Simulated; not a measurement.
**C₂H₈F₂MoO₄: a spread of methods and bases**

Aim: run C₂H₈F₂MoO₄ under a spread of inputs, and see what each costs and gives.

Program: an electronic-structure code, Gaussian basis. Level of theory: the settings change from run to run. These are calculated values, not measurements.

### Step 1. The molecule

The geometry comes from an earlier relaxation with PBE0-D4 in a triple-zeta def2 set; it is a stationary point, not always the lowest conformer. Mo takes a core potential in def2 sets; no spin-orbit term is included.

SMILES `C[O][Mo]([OH])([OH])([F])([F])[O]C`, 17 atoms, charge 0, spin multiplicity 1.

Atoms are counted from 1 here; the program's logs count them from 0.

Bond lengths: C1–O2 1.392 Å, C1–H10 1.094 Å, C1–H11 1.093 Å, C1–H12 1.093 Å, O2–Mo3 1.822 Å, Mo3–O4 1.898 Å, Mo3–O5 1.916 Å, Mo3–F6 1.887 Å, Mo3–F7 1.851 Å, Mo3–O8 1.848 Å, O4–H13 0.961 Å, O5–H14 0.961 Å, O8–C9 1.393 Å, C9–H15 1.097 Å, C9–H16 1.095 Å, C9–H17 1.092 Å. Angles: O2–C1–H10 108.9°, O2–C1–H11 109.3°, O2–C1–H12 108.9°, H10–C1–H11 110.1°, H10–C1–H12 110.0°, H11–C1–H12 109.5°, C1–O2–Mo3 144.2°, O2–Mo3–O4 165.0°, O2–Mo3–O5 80.4°, O2–Mo3–F6 96.9°, O2–Mo3–F7 96.3°, O2–Mo3–O8 95.1°, O4–Mo3–O5 84.6°, O4–Mo3–F6 98.1°, O4–Mo3–F7 84.7°, O4–Mo3–O8 87.5°, O5–Mo3–F6 175.6°, O5–Mo3–F7 94.6° and more.

### Step 2. PBEsol/def2-SVP

Set apart from the defaults: unrestricted orbitals, D4 dispersion.

Input file in.yaml:

```yaml
crystal:
  periodic: [false, false, false]
  atoms:
    - {symbol: C, position_ang: [2.789751, 0.229772, -0.228985]}
    - {symbol: O, position_ang: [1.542699, 0.463500, 0.342434]}
    - {symbol: Mo, position_ang: [-0.225730, 0.710832, -0.020985]}
    - {symbol: O, position_ang: [-1.915207, 0.898284, -0.864988]}
    - {symbol: O, position_ang: [0.427039, 0.420838, -1.798406]}
    - {symbol: F, position_ang: [-0.766719, 1.096163, 1.744765]}
    - {symbol: F, position_ang: [-0.153917, 2.557243, -0.137544]}
    - {symbol: O, position_ang: [-0.725871, -1.014498, 0.414925]}
    - {symbol: C, position_ang: [-1.740046, -1.552500, 1.203723]}
    - {symbol: H, position_ang: [2.679835, 0.189642, -1.316540]}
    - {symbol: H, position_ang: [3.186548, -0.717915, 0.144584]}
    - {symbol: H, position_ang: [3.464988, 1.043450, 0.048135]}
    - {symbol: H, position_ang: [-2.361519, 0.126525, -1.222929]}
    - {symbol: H, position_ang: [-0.193464, 0.627186, -2.501943]}
    - {symbol: H, position_ang: [-2.710146, -1.447204, 0.702523]}
    - {symbol: H, position_ang: [-1.781145, -1.019663, 2.159082]}
    - {symbol: H, position_ang: [-1.536097, -2.612053, 1.372449]}
basis:
  gaussian: {orbitals: def2-SVP}
magnetization: {spin_polarized: true, initial_magnetization: 0}
hamiltonian: {xc: {name: PBEsol}, dispersion: d4}
output: {forces: true}
```

Launch:

```
> dft run in.yaml --threads 4 --pin off --events-out ev --progress --plain --max-ram 66560MiB --backend cpu
```

Output, cut to the lines that bear on the results:

```text
Functional definition: PBEsol
  name "PBEsol"
  cite "Perdew et al., Phys. Rev. Lett. 100, 136406 (2008) doi:10.1103/PhysRevLett.100.136406"
  cite "Perdew, Burke & Ernzerhof, Phys. Rev. Lett. 77, 3865 (1996) doi:10.1103/PhysRevLett.77.3865"
  parent pbesol
[...]
1951 factors; their error is unknown
[...]
mean field -17604.80572713 eV, -646.9646775061 hartree, gradient 6.3e-5 eV, S^2 0.000000; 0 other end points of the search recorded, 0 dependent functions left out
[...]
reference -17604.80580088 eV, -646.9646802163 hartree; 42, 42 occupied and 141, 141 virtual orbitals, 1951 factors
Total energy: -17604.95936381 eV, -646.9703235501 hartree
Atom 0 at     2.789751     0.229772    -0.228985 Å, force    -0.618143     0.107954     0.413812 eV/Å
Atom 1 at     1.542699     0.463500     0.342434 Å, force     0.639042    -0.095675     0.054970 eV/Å
Atom 2 at    -0.225730     0.710832    -0.020985 Å, force    -0.268870     0.409551    -0.006684 eV/Å
Atom 3 at    -1.915207     0.898284    -0.864988 Å, force     0.136048     0.648481     0.224117 eV/Å
Atom 4 at     0.427039     0.420838    -1.798406 Å, force     0.692268    -0.228935     0.391242 eV/Å
Atom 5 at    -0.766719     1.096163     1.744765 Å, force    -0.116594    -0.024782     0.182689 eV/Å
Atom 6 at    -0.153917     2.557243    -0.137544 Å, force     0.058093     0.305604    -0.068688 eV/Å
Atom 7 at    -0.725871    -1.014498     0.414925 Å, force    -0.185341    -0.466820     0.123351 eV/Å
Atom 8 at    -1.740046    -1.552500     1.203723 Å, force     0.579811     0.167109    -0.466965 eV/Å
Atom 9 at     2.679835     0.189642    -1.316540 Å, force    -0.117825    -0.018239    -0.716068 eV/Å
Atom 10 at     3.186548    -0.717915     0.144584 Å, force     0.292505    -0.567998     0.200715 eV/Å
Atom 11 at     3.464988     1.043450     0.048135 Å, force     0.449442     0.473383     0.145610 eV/Å
Atom 12 at    -2.361519     0.126525    -1.222929 Å, force    -0.416314    -0.677546    -0.314438 eV/Å
Atom 13 at    -0.193464     0.627186    -2.501943 Å, force    -0.555645     0.187795    -0.624580 eV/Å
Atom 14 at    -2.710146    -1.447204     0.702523 Å, force    -0.605421     0.069091    -0.278937 eV/Å
Atom 15 at    -1.781145    -1.019663     2.159082 Å, force    -0.029977     0.369728     0.599862 eV/Å
Atom 16 at    -1.536097    -2.612053     1.372449 Å, force     0.066923    -0.658701     0.139993 eV/Å
Dipole moment:     0.061699    -0.845505    -0.349233 e Å
```

Run time: 4.6 s. Hardware: 4 threads of AMD EPYC 7R13, shared host; peak memory 0.85 GiB.

Largest force 0.857 eV/Å, dipole 4.40 D, ⟨S²⟩ 0.000.

### Step 3. BHLYP/def2-SVP

Options: a grid of angular degree 11, a point charge of -1.00 e beside it, D4 dispersion.

Changes to in.yaml since step 2:

```diff
@@ -21,5 +21,3 @@
 basis:
-  gaussian: {orbitals: def2-SVP}
-magnetization: {spin_polarized: true, initial_magnetization: 0}
-hamiltonian: {xc: {name: PBEsol}, dispersion: d4}
-output: {forces: true}
+  gaussian: {orbitals: def2-SVP, final_grid: {core_spheres: 5, valence_spheres: 4, degree: 11}, point_charges: [{charge: -1.00, position_ang: [7.502, -0.208, -0.867]}]}
+hamiltonian: {xc: {name: BHLYP}, dispersion: d4}
```

Launched as before.

Output:

```text
Functional definition: BHLYP
  name "BHLYP"
  cite "Becke, J. Chem. Phys. 98, 1372 (1993) doi:10.1063/1.464304"
  cite "Becke, Phys. Rev. A 38, 3098 (1988) doi:10.1103/PhysRevA.38.3098"
  cite "Lee, Yang & Parr, Phys. Rev. B 37, 785 (1988) doi:10.1103/PhysRevB.37.785"
  parameter a = 0.5
  exchange = (1 - a)*b88_x + a*exact_x
  correlation = lyp_c
2100 factors; their error is unknown
mean field evaluation 1: about -17643.3475 eV, gradient 1.0e2 eV
mean field evaluation 2: about -17539.1764 eV, gradient 2.6e2 eV
mean field evaluation 4: about -17661.7995 eV, gradient 1.4e1 eV
mean field evaluation 8: about -17662.1653 eV, gradient 1.2e-1 eV
mean field evaluation 16: about -17662.3698 eV, gradient 2.8e-3 eV
mean field -17662.36982808 eV, -649.0801191976 hartree, gradient 3.4e-5 eV, S^2 0.000000; 0 other end points of the search recorded, 0 dependent functions left out
reference -17662.37001171 eV, -649.0801259460 hartree; 42, 42 occupied and 141, 141 virtual orbitals, 2100 factors
Total energy: -17662.89154017 eV, -649.0992917634 hartree
```

Wall time 2.4 s (4 threads of AMD EPYC 7R13, shared host); peak memory 0.85 GiB.

### Step 4. wB97M-V/def2-SVP

Options: charge -1, multiplicity 2, atoms shaken by 0.15 Å.

Input file in.yaml:

```yaml
crystal:
  periodic: [false, false, false]
  atoms:
    - {symbol: C, position_ang: [3.054988, 0.047739, -0.433609]}
    - {symbol: O, position_ang: [1.398818, 0.548719, 0.251960]}
    - {symbol: Mo, position_ang: [-0.064058, 0.631344, -0.190950]}
    - {symbol: O, position_ang: [-1.744669, 0.940836, -0.867264]}
    - {symbol: O, position_ang: [0.568794, 0.539694, -1.820230]}
    - {symbol: F, position_ang: [-0.740212, 0.971062, 1.824666]}
    - {symbol: F, position_ang: [-0.090534, 2.467422, -0.045097]}
    - {symbol: O, position_ang: [-0.574825, -0.878409, 0.669252]}
    - {symbol: C, position_ang: [-1.733824, -1.577626, 1.107687]}
    - {symbol: H, position_ang: [2.832774, 0.431474, -1.119596]}
    - {symbol: H, position_ang: [3.272446, -0.840039, 0.009788]}
    - {symbol: H, position_ang: [3.222658, 1.109210, -0.103269]}
    - {symbol: H, position_ang: [-2.140639, -0.056112, -1.109992]}
    - {symbol: H, position_ang: [-0.232522, 0.742418, -2.156712]}
    - {symbol: H, position_ang: [-2.516119, -1.240986, 0.604667]}
    - {symbol: H, position_ang: [-1.808972, -0.762993, 2.172003]}
    - {symbol: H, position_ang: [-1.651973, -2.569200, 1.372561]}
basis:
  gaussian: {orbitals: def2-SVP}
total_charge: -1
magnetization: {spin_polarized: true, initial_magnetization: 1}
hamiltonian: {xc: {name: wB97M-V}}
output: {forces: true}
```

The command is unchanged.

Output:

```text
Functional definition: wB97M-V
  name "wB97M-V"
  cite "Mardirossian & Head-Gordon, J. Chem. Phys. 144, 214110 (2016) doi:10.1063/1.4952647"
  cite "Becke, J. Chem. Phys. 107, 8554 (1997) doi:10.1063/1.475007"
  cite "Vydrov & Van Voorhis, J. Chem. Phys. 133, 244103 (2010) doi:10.1063/1.3521275"
  # Of w^i u^j: cxij and so on, Table III.
  parameter omega = 0.3/bohr
  parameter cx = 0.15
  parameter cx01 = 1.007
  parameter cx10 = 0.259
  parameter css00 = 0.443
  parameter css04 = -1.437
  parameter css10 = -4.535
  parameter css20 = -3.390
  parameter css43 = 4.278
  parameter cos00 = 1.000
  parameter cos10 = 1.358
  parameter cos20 = 2.924
  parameter cos21 = -8.812
  parameter cos60 = -1.390
  parameter cos61 = 9.142
  parameter b = 6.0
  parameter c = 0.01
  gx(w, u) = 1 - cx + cx01*u + cx10*w
  gss(w, u) = css00 + css04*u^4 + css10*w + css20*w^2 + css43*w^4*u^3
  gos(w, u) = cos00 + cos10*w + (cos20 + cos21*u)*w^2 + (cos60 + cos61*u)*w^6
  exchange = spin_sum(e_x_unif_sr(omega)*gx(b97_w, b97_u_x)) + cx*exact_x_sr(omega) + exact_x_lr(omega)
  correlation = spin_sum(e_c_pw_mod_same_spin*gss(b97_w, b97_u_same))
      + integral(e_c_pw_mod_opposite_spin*gos(b97_w_opposite, b97_u_opposite)) + vv10(b, c)
1793 factors; integrals over basis functions are off by at most 1.4e-3 eV
425 factors; integrals over basis functions are off by at most 7.1e-6 eV
mean field evaluation 1: about -17640.2805 eV, gradient 6.2e1 eV
mean field evaluation 2: about -17606.0322 eV, gradient 1.2e2 eV
mean field evaluation 4: about -17655.5620 eV, gradient 7.9e0 eV
mean field evaluation 8: about -17656.1118 eV, gradient 8.2e-1 eV
mean field evaluation 16: about -17656.1216 eV, gradient 1.8e-2 eV
mean field -17656.12161515 eV, -648.8505016077 hartree, gradient 8.5e-5 eV, S^2 0.763534; 0 other end points of the search recorded, 0 dependent functions left out
the calculation of the forces begins
reference -17656.12169736 eV, -648.8505046290 hartree; 43, 42 occupied and 140, 141 virtual orbitals, 1793 factors
Total energy: -17656.12169736 eV, -648.8505046290 hartree
Atom 0 at     3.054988     0.047739    -0.433609 Å, force     7.260234    -4.065259    16.738613 eV/Å
Atom 1 at     1.398818     0.548719     0.251960 Å, force    11.809414    -0.192022     6.318376 eV/Å
Atom 2 at    -0.064058     0.631344    -0.190950 Å, force    -9.325981     1.006914     8.431873 eV/Å
Atom 3 at    -1.744669     0.940836    -0.867264 Å, force    -7.509193    -3.401780    -3.927996 eV/Å
Atom 4 at     0.568794     0.539694    -1.820230 Å, force     5.247313    -1.750383    -4.569282 eV/Å
Atom 5 at    -0.740212     0.971062     1.824666 Å, force    -0.006378     1.126670    -0.259635 eV/Å
Atom 6 at    -0.090534     2.467422    -0.045097 Å, force     0.233969     1.991476    -0.517194 eV/Å
Atom 7 at    -0.574825    -0.878409     0.669252 Å, force    -0.434882    -5.810267    -2.240082 eV/Å
Atom 8 at    -1.733824    -1.577626     1.107687 Å, force     4.355907     6.699121     5.800377 eV/Å
Atom 9 at     2.832774     0.431474    -1.119596 Å, force    -6.596108     7.308999   -20.795263 eV/Å
Atom 10 at     3.272446    -0.840039     0.009788 Å, force     0.639968    -2.378842     0.992663 eV/Å
Atom 11 at     3.222658     1.109210    -0.103269 Å, force     1.690352    -1.234293     1.860041 eV/Å
Atom 12 at    -2.140639    -0.056112    -1.109992 Å, force     1.159762     3.990883     0.853874 eV/Å
Atom 13 at    -0.232522     0.742418    -2.156712 Å, force    -4.398313     1.215556    -3.637758 eV/Å
Atom 14 at    -2.516119    -1.240986     0.604667 Å, force    -4.274195     0.894453    -2.957919 eV/Å
Atom 15 at    -1.808972    -0.762993     2.172003 Å, force    -0.417143    -2.748899    -2.386725 eV/Å
Atom 16 at    -1.651973    -2.569200     1.372561 Å, force     0.565274    -2.652326     0.296037 eV/Å
Dipole moment:    -0.190610    -0.921542    -0.721735 e Å
```

Wall time 27 s (4 threads of AMD EPYC 7R13, shared host); peak memory 1.5 GiB.

Largest force 23.008 eV/Å, ⟨S²⟩ 0.764.

### Step 5. RPBE/def2-mTZVP

This run has D4 dispersion, the search for lower states set to light.

Input file in.yaml:

```yaml
crystal:
  periodic: [false, false, false]
  atoms:
    - {symbol: C, position_ang: [2.789751, 0.229772, -0.228985]}
    - {symbol: O, position_ang: [1.542699, 0.463500, 0.342434]}
    - {symbol: Mo, position_ang: [-0.225730, 0.710832, -0.020985]}
    - {symbol: O, position_ang: [-1.915207, 0.898284, -0.864988]}
    - {symbol: O, position_ang: [0.427039, 0.420838, -1.798406]}
    - {symbol: F, position_ang: [-0.766719, 1.096163, 1.744765]}
    - {symbol: F, position_ang: [-0.153917, 2.557243, -0.137544]}
    - {symbol: O, position_ang: [-0.725871, -1.014498, 0.414925]}
    - {symbol: C, position_ang: [-1.740046, -1.552500, 1.203723]}
    - {symbol: H, position_ang: [2.679835, 0.189642, -1.316540]}
    - {symbol: H, position_ang: [3.186548, -0.717915, 0.144584]}
    - {symbol: H, position_ang: [3.464988, 1.043450, 0.048135]}
    - {symbol: H, position_ang: [-2.361519, 0.126525, -1.222929]}
    - {symbol: H, position_ang: [-0.193464, 0.627186, -2.501943]}
    - {symbol: H, position_ang: [-2.710146, -1.447204, 0.702523]}
    - {symbol: H, position_ang: [-1.781145, -1.019663, 2.159082]}
    - {symbol: H, position_ang: [-1.536097, -2.612053, 1.372449]}
basis:
  gaussian: {orbitals: def2-mTZVP}
hamiltonian: {xc: {name: RPBE}, dispersion: d4}
scf: {lower_state_search: light}
```

The command is unchanged.

Output:

```text
Functional definition: RPBE
  name "RPBE"
  cite "Hammer, Hansen & Nørskov, Phys. Rev. B 59, 7413 (1999) doi:10.1103/PhysRevB.59.7413"
  cite "Perdew, Burke & Ernzerhof, Phys. Rev. Lett. 77, 3865 (1996) doi:10.1103/PhysRevLett.77.3865"
  parameter kappa = 0.804
  parameter beta = 0.06672455060314922
  exchange = rpbe_x(kappa = kappa, mu = beta*pi^2/3)
  correlation = pbe_c(beta = beta)
1909 factors; their error is unknown
mean field evaluation 1: about -17659.8008 eV, gradient 1.4e2 eV
mean field evaluation 2: about -17287.7014 eV, gradient 4.3e2 eV
mean field evaluation 4: about -17675.5836 eV, gradient 1.0e2 eV
mean field evaluation 8: about -17693.3513 eV, gradient 3.1e0 eV
mean field evaluation 16: about -17693.3028 eV, gradient 7.4e-2 eV
mean field -17693.30285950 eV, -650.2168871354 hartree, gradient 4.2e-5 eV, S^2 0.000000; 0 other end points of the search recorded, 0 dependent functions left out
reference -17693.30294171 eV, -650.2168901564 hartree; 42, 42 occupied and 187, 187 virtual orbitals, 1909 factors
Total energy: -17694.77766322 eV, -650.2710851723 hartree
```

Wall time 3.5 s (4 threads of AMD EPYC 7R13, shared host); peak memory 0.85 GiB.

### Step 6. wPBEh/def2-SVP

This run has charge +1, multiplicity 2, high accuracy.

Changes to in.yaml since step 5:

```diff
@@ -21,4 +21,7 @@
 basis:
-  gaussian: {orbitals: def2-mTZVP}
-hamiltonian: {xc: {name: RPBE}, dispersion: d4}
-scf: {lower_state_search: light}
+  gaussian: {orbitals: def2-SVP}
+total_charge: 1
+magnetization: {spin_polarized: true, initial_magnetization: 1}
+hamiltonian: {xc: {name: wPBEh}}
+accuracy: high
+output: {forces: true}
```

The command is unchanged.

Output, cut to the lines that bear on the results:

```text
Functional definition: wPBEh
  name "wPBEh"
  cite "Heyd, Scuseria & Ernzerhof, J. Chem. Phys. 118, 8207 (2003) doi:10.1063/1.1564060"
  cite "Krukau, Vydrov, Izmaylov & Scuseria, J. Chem. Phys. 125, 224106 (2006) doi:10.1063/1.2404663"
  cite "Heyd & Scuseria, J. Chem. Phys. 120, 7274 (2004) doi:10.1063/1.1668634"
  cite "Ernzerhof & Perdew, J. Chem. Phys. 109, 3313 (1998) doi:10.1063/1.476928"
  cite "Perdew, Burke & Ernzerhof, Phys. Rev. Lett. 77, 3865 (1996) doi:10.1103/PhysRevLett.77.3865"
  parent pbe
[...]
4439 factors; integrals over basis functions are off by at most 8.8e-8 eV
142 factors; integrals over basis functions are off by at most 2.1e-9 eV
[...]
mean field -17648.59265797 eV, -648.5738175346 hartree, gradient 7.1e-8 eV, S^2 0.804997; 9 other end points of the search recorded, 0 dependent functions left out
[...]
Atom 7 at    -0.725871    -1.014498     0.414925 Å, force    -1.130359    -1.917777     0.470989 eV/Å
Atom 8 at    -1.740046    -1.552500     1.203723 Å, force     1.223914    -0.496001     0.324970 eV/Å
Atom 9 at     2.679835     0.189642    -1.316540 Å, force    -0.059060    -0.054975    -0.263992 eV/Å
Atom 10 at     3.186548    -0.717915     0.144584 Å, force     0.253241    -0.324530     0.387424 eV/Å
Atom 11 at     3.464988     1.043450     0.048135 Å, force     0.269747     0.308975     0.414920 eV/Å
Atom 12 at    -2.361519     0.126525    -1.222929 Å, force    -0.450906    -0.149791    -0.414136 eV/Å
Atom 13 at    -0.193464     0.627186    -2.501943 Å, force    -0.204068     0.100307    -0.598284 eV/Å
Atom 14 at    -2.710146    -1.447204     0.702523 Å, force    -0.403402     0.210779    -0.333137 eV/Å
Atom 15 at    -1.781145    -1.019663     2.159082 Å, force    -0.158399     0.485944     0.239637 eV/Å
Atom 16 at    -1.536097    -2.612053     1.372449 Å, force    -0.024137    -0.336595    -0.165087 eV/Å
Dipole moment:     0.203665    -1.436035    -0.308647 e Å
```

It took 61 s on 4 threads of AMD EPYC 7R13, shared host; peak memory 1.9 GiB.

Largest force 4.986 eV/Å, ⟨S²⟩ 0.805.

### Step 7. B3LYP5/def2-TZVP

Set apart from the defaults: charge -1, multiplicity 2, restricted open-shell orbitals, density fitting with def2-universal-jkfit.

Changes to in.yaml since step 6:

```diff
@@ -21,7 +21,6 @@
 basis:
-  gaussian: {orbitals: def2-SVP}
-total_charge: 1
-magnetization: {spin_polarized: true, initial_magnetization: 1}
-hamiltonian: {xc: {name: wPBEh}}
-accuracy: high
+  gaussian: {orbitals: def2-TZVP, fitting: {mean_field: def2-universal-jkfit}}
+total_charge: -1
+magnetization: {spin_polarized: false, initial_magnetization: 1}
+hamiltonian: {xc: {name: B3LYP5}}
 output: {forces: true}
```

Launch:

```
> dft run in.yaml --threads 4 --pin off --events-out ev --progress --plain --max-ram 66560MiB --backend cuda --devices 0, --max-vram 37GiB
```

Output, cut to the lines that bear on the results:

```text
Functional definition: B3LYP5
  name "B3LYP5"
  cite "Stephens, Devlin, Chabalowski & Frisch, J. Phys. Chem. 98, 11623 (1994) doi:10.1021/j100096a001"
  cite "Becke, Phys. Rev. A 38, 3098 (1988) doi:10.1103/PhysRevA.38.3098"
  cite "Lee, Yang & Parr, Phys. Rev. B 37, 785 (1988) doi:10.1103/PhysRevB.37.785"
  cite "Vosko, Wilk & Nusair, Can. J. Phys. 58, 1200 (1980) doi:10.1139/p80-159"
[...]
1011 factors; integrals over basis functions are off by at most 1.6e0 eV
[...]
mean field -17687.54412075 eV, -650.0052573897 hartree, gradient 7.2e-6 eV, S^2 0.750000; 4 other end points of the search recorded, 0 dependent functions left out
[...]
reference -17687.54450916 eV, -650.0052716635 hartree; 43, 42 occupied and 293, 294 virtual orbitals, 1011 factors
Total energy: -17687.54450916 eV, -650.0052716635 hartree
[...]
Atom 7 at    -0.725871    -1.014498     0.414925 Å, force    -1.108319    -3.108360     0.877711 eV/Å
Atom 8 at    -1.740046    -1.552500     1.203723 Å, force     0.542370     0.343811    -0.289566 eV/Å
Atom 9 at     2.679835     0.189642    -1.316540 Å, force     0.099537    -0.040242    -0.055565 eV/Å
Atom 10 at     3.186548    -0.717915     0.144584 Å, force     0.203912    -0.129826    -0.036782 eV/Å
Atom 11 at     3.464988     1.043450     0.048135 Å, force     0.272610     0.042227    -0.046171 eV/Å
Atom 12 at    -2.361519     0.126525    -1.222929 Å, force     0.153118    -0.243361     0.059764 eV/Å
Atom 13 at    -0.193464     0.627186    -2.501943 Å, force    -0.057871    -0.024704     0.134011 eV/Å
Atom 14 at    -2.710146    -1.447204     0.702523 Å, force    -0.230859    -0.081291     0.052615 eV/Å
Atom 15 at    -1.781145    -1.019663     2.159082 Å, force    -0.121539    -0.086195     0.130844 eV/Å
Atom 16 at    -1.536097    -2.612053     1.372449 Å, force    -0.093237    -0.192450     0.108229 eV/Å
Dipole moment:     0.085865    -0.714156    -0.252180 e Å
```

Run time: 8.5 s. Hardware: 1 × H100 (card shared with other runs) with 4 threads of AMD EPYC 7R13, shared host; peak host memory 0.9 GiB.

Largest force 3.415 eV/Å.

[end of part 1 of 2]
